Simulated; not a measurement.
**SrYSi4N7: from the listed structure to its properties**

The task, for SrYSi4N7: relax cell and atoms and compute bands, density of states and charges.

Computed with an electronic-structure code (DFT r2SCAN, scalar-relativistic, plane waves, PAW, unless a step's input says otherwise).

**The experiment to reproduce.**

From “Lu-atom-ordered oxonitridoaluminosilicate Ba0.9Ce0.1LuAl0.2Si3.8N6.9O0.1”, 2020, pmc:7643228, for a powder of SrYSi4N7: lattice constant a 6.016 ± 0.0001 Å; lattice constant c 9.7894 ± 0.0001 Å.

How close the calculation comes is told below.

## (1) The system as given

Symmetry: P6_3mc, No. 186, hexagonal system. Conventional cell: a = 5.997 Å, b = 5.997 Å, c = 9.659 Å, α = 90.00°, β = 90.00°, γ = 120.00°. Sr (site symmetry 3m) is surrounded by 12 N at 2.89 to 3.07 Å. Y (site symmetry 3m) is surrounded by 6 N at 2.29 to 2.30 Å. Around Si (site symmetry m) lie 4 N at 1.69 to 1.94 Å. Around Si (site symmetry 3m) lie 4 N at 1.68 to 1.83 Å. N (site symmetry m) has 2 Si at 1.70 Å and 1 Y at 2.30 Å in its first shell of neighbours. N (site symmetry 3m) has 4 Si at 1.83 to 1.94 Å in its first shell of neighbours. N (site symmetry m) is surrounded by 2 Si at 1.68 to 1.69 Å and 1 Y at 2.29 Å.

As a file:

```cif
data_structure
_symmetry_space_group_name_H-M 'P6_3mc'
_symmetry_Int_Tables_number 186
_cell_length_a 5.9970
_cell_length_b 5.9970
_cell_length_c 9.6590
_cell_angle_alpha 90.000
_cell_angle_beta 90.000
_cell_angle_gamma 120.000
_cell_volume 300.84
loop_
_atom_site_label
_atom_site_type_symbol
_atom_site_symmetry_multiplicity
_atom_site_Wyckoff_symbol
_atom_site_fract_x
_atom_site_fract_y
_atom_site_fract_z
_atom_site_occupancy
Sr1 Sr 2 b 0.33333 0.66667 0.36820 1
Y1 Y 2 b 0.33333 0.66667 0.73770 1
Si1 Si 6 c 0.17350 0.34700 0.04690 1
Si2 Si 2 a 0.00000 0.00000 0.31220 1
N1 N 6 c 0.02540 0.51270 0.09740 1
N2 N 2 a 0.00000 0.00000 0.12250 1
N3 N 6 c 0.84820 0.69640 0.37310 1
```

Source of the structure: the Crystallography Open Database.

## (2) A first look at the start

File input.yaml:

```yaml
crystal:
  lattice:
    - [5.997, 0.0, 0.0]
    - [-2.9985, 5.1935543465, 0.0]
    - [0.0, 0.0, 9.659]
  atoms:
    - { symbol: Sr, position: [0.3333333333, 0.6666666667, 0.3682] }
    - { symbol: Sr, position: [0.6666666667, 0.3333333333, 0.8682] }
    - { symbol: "Y", position: [0.3333333333, 0.6666666667, 0.7377] }
    - { symbol: "Y", position: [0.6666666667, 0.3333333333, 0.2377] }
    - { symbol: Si, position: [0.1735, 0.347, 0.0469] }
    - { symbol: Si, position: [0.8265, 0.1735, 0.5469] }
    - { symbol: Si, position: [0.653, 0.8265, 0.0469] }
    - { symbol: Si, position: [0.8265, 0.653, 0.5469] }
    - { symbol: Si, position: [0.1735, 0.8265, 0.0469] }
    - { symbol: Si, position: [0.347, 0.1735, 0.5469] }
    - { symbol: Si, position: [0.0, 0.0, 0.3122] }
    - { symbol: Si, position: [0.0, 0.0, 0.8122] }
    - { symbol: "N", position: [0.0254, 0.5127, 0.0974] }
    - { symbol: "N", position: [0.5127, 0.0254, 0.5974] }
    - { symbol: "N", position: [0.4873, 0.5127, 0.0974] }
    - { symbol: "N", position: [0.9746, 0.4873, 0.5974] }
    - { symbol: "N", position: [0.4873, 0.9746, 0.0974] }
    - { symbol: "N", position: [0.5127, 0.4873, 0.5974] }
    - { symbol: "N", position: [0.0, 0.0, 0.1225] }
    - { symbol: "N", position: [0.0, 0.0, 0.6225] }
    - { symbol: "N", position: [0.8482, 0.6964, 0.3731] }
    - { symbol: "N", position: [0.1518, 0.8482, 0.8731] }
    - { symbol: "N", position: [0.3036, 0.1518, 0.3731] }
    - { symbol: "N", position: [0.1518, 0.3036, 0.8731] }
    - { symbol: "N", position: [0.8482, 0.1518, 0.3731] }
    - { symbol: "N", position: [0.6964, 0.8482, 0.8731] }
basis:
  ecutwfc: 500
kpoints:
  mp_grid: { grid: [6, 6, 2] }
hamiltonian:
  xc: r2scan
scf:
  occupations: { method: gaussian, width: 0.1 }
output:
  forces: true
  stress: true
  eigenvalues: true
```

Command:

```sh
> dft run input.yaml --threads 8 --pin off --max-ram 22528MiB --backend cpu --events-out ev --progress --plain --runs-dir out
```

The log of the run (excerpt; [...] marks lines left out):

```text
Warning: RAYON_NUM_THREADS=8 ignored (pool sized by the plan → 8); use --threads N
[...]
Pseudopotentials: kind: paw
Pseudopotential: Sr, paw, valence charge 10, recommended cutoff 500 eV (meta_gga), Sr.paw
Pseudopotential: Y, paw, valence charge 11, recommended cutoff 500 eV (meta_gga), Y.paw
Pseudopotential: Si, paw, valence charge 4, recommended cutoff 500 eV (meta_gga), Si.paw
Pseudopotential: N, paw, valence charge 5, recommended cutoff 500 eV (meta_gga), N.paw
Functional definition: r2SCAN
[...]
Crystal: 26 atoms, lattice volume = 300.837 Å³
Basis set: ecut = 500 eV, 7559 PW (Γ), exchange–correlation on 180×180×288 points (64 copies of the dense FFT grid, shifted against one another)
Bands: 98, of which v1, the nominal top of the filled ones, is band 72 counted from 1 (71 counted from 0)
Symmetry: 12 space group operations
Space group: P63mc (ITA 186), of the structure as read, at distance tolerance 6.7e-5 Å
k-points: 14 of 72
[...]
SCF iter   1: F=—  HF=-25366.986205 eV  |F-HF|=—  |Δ(HF+E_count)|=         —  Δρ=8.17e-3  dr2=2.23e-1  dr2_τ=2.49e0  ethr=1.77e-3  ⟨swp⟩=9.4  Hψ=7808  notcnv=0  defer=14
[...]
SCF iter   8: F=-25367.720722 eV  HF=-25367.720722 eV  |F-HF|=6.01e-9  |Δ(HF+E_count)|=   3.16e-8  Δρ=1.93e-6  dr2=1.18e-8  dr2_τ=1.36e-9  ethr=6.94e-11  ⟨swp⟩=12.8  Hψ=5325  notcnv=0
[...]
SCF converged after 8 iterations
Free energy (F): -25367.720722 eV
[...]
E sigma→0 (E₀):  -25367.720722 eV
Fermi energy:    11.573178 eV
[...]
--- Forces (eV/Å), atoms counted from 1 ---
  atom   1  Sr     0.00000000    -0.00000000    -0.09653559
  atom   2  Sr     0.00000000     0.00000000    -0.09653559
  atom   3  Y     -0.00000000    -0.00000000    -0.06916388
  atom   4  Y      0.00000000    -0.00000000    -0.06916388
  atom   5  Si     0.00000000    -0.02908900    -0.10332124
  atom   6  Si     0.02519181    -0.01454450    -0.10332124
  atom   7  Si     0.02519181     0.01454450    -0.10332124
  atom   8  Si    -0.00000000     0.02908900    -0.10332124
[...]
--- Stress (GPa, compression-positive) ---
        4.062374       0.000000      -0.000000
        0.000000       4.062374       0.000000
       -0.000000       0.000000       6.962359
  P = ⅓ Tr σ = 5.0290 GPa (50.290 kbar)
--- Band table (eV; the first three rows and the last of 14) ---
[...]
```

Run time: 4.6 s. Hardware: 8 threads of AMD EPYC 9R45 (Zen 5), shared host; peak memory 2.1 GiB.

The probe gives pressure 5.0 GPa, largest force 0.49 eV/Å, gap on this mesh 3.50 eV. By this gap the next run takes a mesh of 6×6×4 and a smearing of 0.02 eV.

## (3) Relaxing cell and atoms

Changes to input.yaml since step 2:

```diff
@@ -35,3 +35,3 @@
 kpoints:
-  mp_grid: { grid: [6, 6, 2] }
+  mp_grid: { grid: [6, 6, 4] }
 hamiltonian:
@@ -39,3 +39,3 @@
 scf:
-  occupations: { method: gaussian, width: 0.1 }
+  occupations: { method: gaussian, width: 0.02 }
 output:
@@ -44 +44,6 @@
   eigenvalues: true
+relax:
+  adjacent_minimum: "off"
+  f_tol: 0.005
+  max_steps: 80
+  cell: { stress_tol: 0.05 }
```

Command:

```sh
> dft run input.yaml --threads 8 --pin off --max-ram 22528MiB --backend cpu --events-out ev --progress --plain --runs-dir out
```

The log of the run:

```text
Warning: RAYON_NUM_THREADS=8 ignored (pool sized by the plan → 8); use --threads N
Engine: dft, x86_64-unknown-linux-gnu
[... 6 set-up lines as earlier in the session ...]
  parameter k0 = 0.174
  parameter k1 = 0.065
  parameter a1 = 4.9479
  exchange = r2scan_x(k0 = k0, k1 = k1, a1 = a1)
  correlation = r2scan_c
Crystal: 26 atoms, lattice volume = 300.837 Å³
Basis set: ecut = 500 eV, 7559 PW (Γ), exchange–correlation on 180×180×288 points (64 copies of the dense FFT grid, shifted against one another)
Bands: 98, of which v1, the nominal top of the filled ones, is band 72 counted from 1 (71 counted from 0)
[... 2 set-up lines as earlier in the session ...]
k-points: 21 of 144 (time reversal used)
Non-local potential: Sr, projectors of the file, l = 0: 3, l = 1: 2, l = 2: 2
Non-local potential: Y, projectors of the file, l = 0: 3, l = 1: 2, l = 2: 2, l = 3: 1
Non-local potential: Si, projectors of the file, l = 0: 2, l = 1: 2, l = 2: 2
Non-local potential: N, projectors of the file, l = 0: 2, l = 1: 2, l = 2: 1
PAW form: soft (Blöchl's): semilocal exchange-correlation on the pseudo side does not see the compensation charge
PAW frozen core: Sr, regenerated for the run's functional (the file was generated under x = pbe(κ = 0.804, μ = 0.2195149727645171), c = pbe(β = 0.06672455060314922))
PAW frozen core: Y, regenerated for the run's functional (the file was generated under x = pbe(κ = 0.804, μ = 0.2195149727645171), c = pbe(β = 0.06672455060314922))
PAW frozen core: Si, regenerated for the run's functional (the file was generated under x = pbe(κ = 0.804, μ = 0.2195149727645171), c = pbe(β = 0.06672455060314922))
PAW frozen core: N, regenerated for the run's functional (the file was generated under x = pbe(κ = 0.804, μ = 0.2195149727645171), c = pbe(β = 0.06672455060314922))
PAW one-centre angular grid: Sr, 302 points (default); XC on 160 Gauss nodes
PAW one-centre angular grid: Y, 590 points (default); XC on 160 Gauss nodes
PAW one-centre angular grid: Si, 302 points (default); XC on 160 Gauss nodes
PAW one-centre angular grid: N, 302 points (default); XC on 160 Gauss nodes
Initial density: superposition of atomic densities (neutral atoms: chi_scale 0, normalization atom), corrected by the library's trained network
Initial wavefunctions: pseudopotential atomic-orbital guess
Functional: x = r2scan, c = r2scan; τ floored in thin density (d = 2e-4 eV/Å³)
SCF iter   1: F=—  HF=-25366.988601 eV  |F-HF|=—  |Δ(HF+E_count)|=         —  Δρ=8.11e-3  dr2=2.19e-1  dr2_τ=2.48e0  ethr=1.77e-3  ⟨swp⟩=8.2  Hψ=11221  notcnv=0  defer=148
preconditioner: auto → Resta (q_TF=auto, 2.413 Å⁻¹)  ε∞=3.6  [insulator: Δε(μ)=3.582 eV  Ē_g=15.430 eV  σ=0.020 eV  W_gap=1.00  n_scr=66 (ndim 8)  ℏωp=25.0 eV  f_vac=0.000  D(μ)=0.00/eV (n_scr^D=0)  ε∞_Penn≈3.6]
SCF iter   2: F=—  HF=-25367.733549 eV  |F-HF|=—  |Δ(HF+E_count)|=   7.45e-1  Δρ=5.46e-3  dr2=6.65e-2  dr2_τ=3.16e-3  ethr=1.52e-4  ⟨swp⟩=3.0  Hψ=4026  notcnv=0  defer=416
SCF iter   3: F=—  HF=-25367.722483 eV  |F-HF|=—  |Δ(HF+E_count)|=   1.11e-2  Δρ=1.42e-3  dr2=5.96e-3  dr2_τ=1.54e-3  ethr=4.62e-5  ⟨swp⟩=2.1  Hψ=3076  notcnv=0  defer=416
SCF iter   4: F=—  HF=-25367.721440 eV  |F-HF|=—  |Δ(HF+E_count)|=   1.04e-3  Δρ=4.28e-4  dr2=3.79e-4  dr2_τ=1.31e-4  ethr=4.14e-6  ⟨swp⟩=2.0  Hψ=3051  notcnv=0  defer=416
SCF iter   5: F=—  HF=-25367.721452 eV  |F-HF|=—  |Δ(HF+E_count)|=   1.17e-5  Δρ=1.25e-4  dr2=3.70e-5  dr2_τ=1.93e-6  ethr=2.63e-7  ⟨swp⟩=2.0  Hψ=2756  notcnv=0  defer=416
SCF iter   6: F=—  HF=-25367.721403 eV  |F-HF|=—  |Δ(HF+E_count)|=   4.85e-5  Δρ=2.09e-5  dr2=1.38e-6  dr2_τ=6.40e-8  ethr=2.57e-8  ⟨swp⟩=2.0  Hψ=3115  notcnv=0  defer=416
SCF iter   7: F=—  HF=-25367.721404 eV  |F-HF|=—  |Δ(HF+E_count)|=   4.33e-7  Δρ=7.90e-6  dr2=1.95e-7  dr2_τ=2.00e-8  ethr=9.61e-10  ⟨swp⟩=2.0  Hψ=3126  notcnv=0  defer=416
SCF iter   8: F=-25367.721404 eV  HF=-25367.721404 eV  |F-HF|=4.66e-9  |Δ(HF+E_count)|=   2.33e-8  Δρ=1.80e-6  dr2=9.90e-9  dr2_τ=1.43e-9  ethr=6.94e-11  ⟨swp⟩=13.8  Hψ=10876  notcnv=0
SCF 1 converged in 8 iterations: F = -25367.721404 eV  dr2 = 9.90e-9
relax step   1: F+E_penalty+E_count = -25367.72140377 eV  Δ(F+E_penalty+E_count) = +0.000e0 eV  max|allowed force component| = 3.884e-1 eV/Å  Δτ_max = 0.0000 Å  P = +5.028 GPa  Ω = 300.837 Å³  (8 SCF iters, dr2 threshold 1.00e-7 eV, accepted)
[... from here on, the SCF cycles and remarks between the steps are left out ...]
relax step   2: F+E_penalty+E_count = -25367.81172657 eV  Δ(F+E_penalty+E_count) = -9.032e-2 eV  max|allowed force component| = 3.203e-1 eV/Å  Δτ_max = 0.0696 Å  P = +1.633 GPa  Ω = 305.808 Å³  energy of the carried Pulay correction = -1.551e-3 eV  (6 SCF iters, dr2 threshold 2.60e-6 eV, accepted)
relax step   3: F+E_penalty+E_count = -25367.86532731 eV  Δ(F+E_penalty+E_count) = -5.360e-2 eV  max|allowed force component| = 1.969e-1 eV/Å  Δτ_max = 0.0551 Å  P = +0.425 GPa  Ω = 307.409 Å³  energy of the carried Pulay correction = -2.045e-3 eV  (6 SCF iters, dr2 threshold 2.60e-6 eV, accepted)
relax step   4: F+E_penalty+E_count = -25367.87302695 eV  Δ(F+E_penalty+E_count) = -7.700e-3 eV  max|allowed force component| = 1.081e-1 eV/Å  Δτ_max = 0.0072 Å  P = +0.021 GPa  Ω = 307.754 Å³  energy of the carried Pulay correction = -2.151e-3 eV  (5 SCF iters, dr2 threshold 2.42e-6 eV, accepted)
relax step   5: F+E_penalty+E_count = -25367.87420185 eV  Δ(F+E_penalty+E_count) = -1.175e-3 eV  max|allowed force component| = 7.264e-2 eV/Å  Δτ_max = 0.0029 Å  P = -0.024 GPa  Ω = 307.707 Å³  energy of the carried Pulay correction = -2.137e-3 eV  (4 SCF iters, dr2 threshold 7.30e-7 eV, accepted)
relax step   6: F+E_penalty+E_count = -25367.87441632 eV  Δ(F+E_penalty+E_count) = -2.145e-4 eV  max|allowed force component| = 3.506e-2 eV/Å  Δτ_max = 0.0015 Å  P = -0.006 GPa  Ω = 307.674 Å³  energy of the carried Pulay correction = -2.126e-3 eV  (4 SCF iters, dr2 threshold 3.30e-7 eV, accepted)
relax step   7: F+E_penalty+E_count = -25367.87450583 eV  Δ(F+E_penalty+E_count) = -8.951e-5 eV  max|allowed force component| = 6.379e-3 eV/Å  Δτ_max = 0.0014 Å  P = +0.003 GPa  Ω = 307.664 Å³  energy of the carried Pulay correction = -2.123e-3 eV  (4 SCF iters, dr2 threshold 7.68e-8 eV, accepted)
relax step   8: F+E_penalty+E_count = -25367.87450798 eV  Δ(F+E_penalty+E_count) = -2.145e-6 eV  max|allowed force component| = 2.447e-3 eV/Å  Δτ_max = 0.0004 Å  P = +0.003 GPa  Ω = 307.671 Å³  energy of the carried Pulay correction = -2.126e-3 eV  (5 SCF iters, dr2 threshold 2.54e-9 eV, accepted)
relax step   9: F+E_penalty+E_count = -25367.87654524 eV  Δ(F+E_penalty+E_count) = -2.037e-3 eV  max|allowed force component| = 2.372e-3 eV/Å  Δτ_max = 0.0000 Å  P = +0.002 GPa  Ω = 307.671 Å³  stress off target by 8.79e-3 GPa  SCF on the basis re-selected at this cell (its energy is not comparable with the rows above)  (5 SCF iters)
basis re-selected at this cell: Δ(F+E_penalty+E_count) = -2.037e-3 eV, ΔP = -0.001 GPa vs the last step (what re-selecting the basis moved, of the pressure what is left beyond the Pulay correction that the steps carried, after the strain that the cell walked since its last selection, with what the two solves' SCF thresholds leave and, on support functions, any second-order correction that the steps lacked; it is no measure of the basis error at this ecutwfc). This SCF's stress stands 8.79e-3 GPa from its target on what of the cell is left free (relax.cell.stress_tol is 5.00e-2 GPa) and its largest allowed force component is 2.37e-3 eV/Å (relax.f_tol is 5.00e-3 eV/Å): within both
SCF converged after 5 iterations
Free energy (F): -25367.876545 eV
Harris-Foulkes:  -25367.876545 eV  (|F-HF|=5.82e-11)
Internal energy: -25367.876545 eV  (E = F + TS)
E sigma→0 (E₀):  -25367.876545 eV
Fermi energy:    11.219385 eV
--- Per-component energies (eV) ---
  E_band       = -153.538108
  E_kinetic    = 3352.647626
  E_local      = -5126.386346  (includes V_loc(G=0)·N_el)
  E_nonlocal   = 1315.675991
  E_hartree    = 1543.730267
  E_xc         = -1944.350815
  E_vxc        = -2433.107418  (∫ρ·V_xc dr)
  E_paw        = -17078.320049  (= ΣΔE_a)
  E_vpaw       = -481.903792  (= ΣTr[D̂ρ^β])
  E_aug_tail   = 0.000306  (compensation charges beyond the density's cutoff)
  E_vtau       = 132.075043  (kinetic-family band-sum trace: ∫τ·v_τ [+ j·A + Jᵃ·Aᵃ] dr)
  E_ewald      = -7429.248176
  E_core_change = -1.625348  (= ΣΔE_core)
  E_smearing   = -0.000000  (= −TS)
  E_closure    = -0.000000  (closes the sum)
  Σ components = -25367.876545   (vs F -25367.876545, Δ=0.00e0)
--- Forces (eV/Å), atoms counted from 1 ---
  atom   1  Sr    -0.00000000    -0.00000000    -0.00102660
  atom   2  Sr     0.00000000     0.00000000    -0.00102660
  atom   3  Y     -0.00000000    -0.00000000    -0.00210679
  atom   4  Y      0.00000000     0.00000000    -0.00210679
  atom   5  Si     0.00000000     0.00127213     0.00237156
  atom   6  Si    -0.00110170     0.00063607     0.00237156
  atom   7  Si    -0.00110170    -0.00063607     0.00237156
  atom   8  Si     0.00000000    -0.00127213     0.00237156
  atom   9  Si     0.00110170    -0.00063607     0.00237156
  atom  10  Si     0.00110170     0.00063607     0.00237156
  atom  11  Si    -0.00000000    -0.00000000    -0.00129969
  atom  12  Si     0.00000000     0.00000000    -0.00129969
  atom  13  N     -0.00017764    -0.00010256    -0.00025818
  atom  14  N     -0.00000000    -0.00020513    -0.00025818
  atom  15  N      0.00017764    -0.00010256    -0.00025818
  atom  16  N      0.00017764     0.00010256    -0.00025818
  atom  17  N     -0.00000000     0.00020513    -0.00025818
  atom  18  N     -0.00017764     0.00010256    -0.00025818
  atom  19  N      0.00000000     0.00000000     0.00018549
  atom  20  N     -0.00000000    -0.00000000     0.00018549
  atom  21  N      0.00000000     0.00088748    -0.00070017
  atom  22  N     -0.00076858     0.00044374    -0.00070017
  atom  23  N     -0.00076858    -0.00044374    -0.00070017
  atom  24  N      0.00000000    -0.00088748    -0.00070017
  atom  25  N      0.00076858    -0.00044374    -0.00070017
  atom  26  N      0.00076858     0.00044374    -0.00070017
  max |Σ_I F_I| component: 1.59e-5 eV/Å
--- Stress (GPa, compression-positive) ---
       -0.001366       0.000000      -0.000000
        0.000000      -0.001366      -0.000000
       -0.000000      -0.000000       0.008786
  P = ⅓ Tr σ = 0.0020 GPa (0.020 kbar)
--- Band table (eV; the first three rows and the last of 21) ---
  k-point 0: bands = ["-32.1027", "-32.1026", "-25.7277", "-25.7276", "-11.7992", "-11.7529", "-11.7529", "-11.7460", "-11.7426", "-11.7426", "-8.7534", "-8.2607", "-7.2297", "-7.2297", "-7.1886", "-7.1886", "-7.1858", "-7.1726", "-7.0784", "-6.4370", "-6.0038", "-6.0038", "-5.9410", "-5.8849", "-5.6926", "-5.6926", "-5.0759", "-5.0759", "-4.8628", "-4.8628", "0.7970", "0.7970", "0.9331", "1.2830", "1.2830", "1.6950", "3.4844", "3.9694", "3.9741", "3.9741", "4.4538", "4.5763", "4.7379", "4.7379", "5.2554", "5.3286", "5.5438", "5.7753", "5.7753", "6.0643", "6.0643", "6.1784", "6.3429", "6.3429", "6.4911", "6.4911", "6.9425", "6.9425", "7.0540", "7.2910", "7.2910", "7.9998", "8.0110", "8.0110", "8.4950", "8.4950", "8.7345", "8.7345", "8.9588", "8.9588", "9.1567", "9.3620", "12.9369", "13.1429", "13.1429", "13.5321", "13.5321", "13.5469", "14.3406", "14.6681", "14.6681", "14.6711", "15.1062", "15.1062", "15.4378", "15.6780", "15.9387", "15.9387", "16.1525", "16.2563", "16.2563", "16.5365", "16.5809", "16.5809", "17.2300", "17.3892", "17.3892", "17.4768"]
[... 3 lines left out ...]
--- Relaxed structure (8 steps of the walk, 8 accepted, 1 SCFs on fresh bases) ---
  F+E_penalty+E_count = -25367.87654524 eV   max|allowed force component| = 2.372e-3 eV/Å   (the final SCF, on the basis selected at the relaxed cell)
  cell:  # Å, volume = 307.6715 Å³
    - [6.017148340507168, 6.894840552878237e-34, -9.184143080201092e-34]
    - [-3.008574170253584, 5.211003321218585, 1.8490689596165614e-18]
    - [-8.328822523789473e-34, 3.4389082869577884e-18, 9.812397896953067]
  atoms:
    - { symbol: Sr, position: [0.33333333333333326, 0.6666666666666666, 0.3670660149644994] }
    - { symbol: Sr, position: [0.6666666666666666, 0.33333333333333326, 0.8670660149644994] }
    - { symbol: Y, position: [0.33333333333333326, 0.6666666666666666, 0.7366596435236438] }
    - { symbol: Y, position: [0.6666666666666666, 0.33333333333333326, 0.23665964352364374] }
    - { symbol: Si, position: [0.17382316245497098, 0.34764632490994196, 0.04614367551777778] }
    - { symbol: Si, position: [0.8261768375450289, 0.17382316245497098, 0.5461436755177778] }
    - { symbol: Si, position: [0.652353675090058, 0.826176837545029, 0.04614367551777778] }
    - { symbol: Si, position: [0.8261768375450289, 0.6523536750900579, 0.5461436755177778] }
    - { symbol: Si, position: [0.17382316245497093, 0.826176837545029, 0.04614367551777778] }
    - { symbol: Si, position: [0.34764632490994185, 0.17382316245497098, 0.5461436755177778] }
    - { symbol: Si, position: [1.8446240172875352e-20, 4.454132008442456e-20, 0.3133535858513101] }
    - { symbol: Si, position: [1.844624017287528e-20, 4.4541320084424586e-20, 0.8133535858513101] }
    - { symbol: N, position: [0.02354268642559454, 0.5117713432127973, 0.09799465289062893] }
    - { symbol: N, position: [0.5117713432127973, 0.02354268642559446, 0.5979946528906289] }
    - { symbol: N, position: [0.48822865678720273, 0.5117713432127973, 0.09799465289062893] }
    - { symbol: N, position: [0.9764573135744054, 0.48822865678720273, 0.5979946528906289] }
    - { symbol: N, position: [0.48822865678720273, 0.9764573135744055, 0.09799465289062893] }
    - { symbol: N, position: [0.5117713432127973, 0.48822865678720273, 0.5979946528906289] }
    - { symbol: N, position: [4.727138133372578e-22, 8.594267365348277e-21, 0.12260901759540412] }
    - { symbol: N, position: [4.727138133369328e-22, 8.59426736534794e-21, 0.6226090175954041] }
    - { symbol: N, position: [0.8472560879268785, 0.6945121758537571, 0.373565584279974] }
    - { symbol: N, position: [0.15274391207312144, 0.8472560879268785, 0.8735655842799741] }
    - { symbol: N, position: [0.3054878241462428, 0.1527439120731214, 0.373565584279974] }
    - { symbol: N, position: [0.1527439120731214, 0.3054878241462428, 0.8735655842799741] }
    - { symbol: N, position: [0.8472560879268782, 0.1527439120731214, 0.373565584279974] }
    - { symbol: N, position: [0.6945121758537571, 0.8472560879268785, 0.8735655842799741] }
```

Wall time 58 s (8 threads of AMD EPYC 9R45 (Zen 5), shared host); peak memory 2.5 GiB.

Step by step:

| step | E - E(step 1) (eV/cell) | largest force component (eV/Å) | pressure (GPa) | volume (Å³) |
| --- | --- | --- | --- | --- |
| 1 | 0.0000 | 0.3884 | 5.03 | 300.84 |
| 2 | -0.0903 | 0.3203 | 1.63 | 305.81 |
| 3 | -0.1439 | 0.1969 | 0.43 | 307.41 |
| 4 | -0.1516 | 0.1081 | 0.02 | 307.75 |
| 5 | -0.1528 | 0.0726 | -0.02 | 307.71 |
| 6 | -0.1530 | 0.0351 | -0.01 | 307.67 |
| 7 | -0.1531 | 0.0064 | 0.00 | 307.66 |
| 8 | -0.1531 | 0.0024 | 0.00 | 307.67 |
| 9 | -0.1551 | 0.0024 | 0.00 | 307.67 |

Step 1 is the start. Step 9 repeats the geometry before it on a plane-wave basis chosen anew for that cell, so its energy need not be comparable with the rows above.

|  | before | after | change |
| --- | --- | --- | --- |
| a (Å) | 5.997 | 6.017 | +0.3 % |
| b (Å) | 5.997 | 6.017 | +0.3 % |
| c (Å) | 9.659 | 9.812 | +1.6 % |
| volume (Å³/atom) | 11.57 | 11.83 | +2.3 % |
| shortest distance (Å) | 1.683 | 1.698 | +0.9 % |
| space group (0.01 Å) | P6_3mc | P6_3mc | same |

Forces and stress were held to the start's 12 operations: a distortion of lower symmetry was not tested.

(Continued in part 2 of 2.)
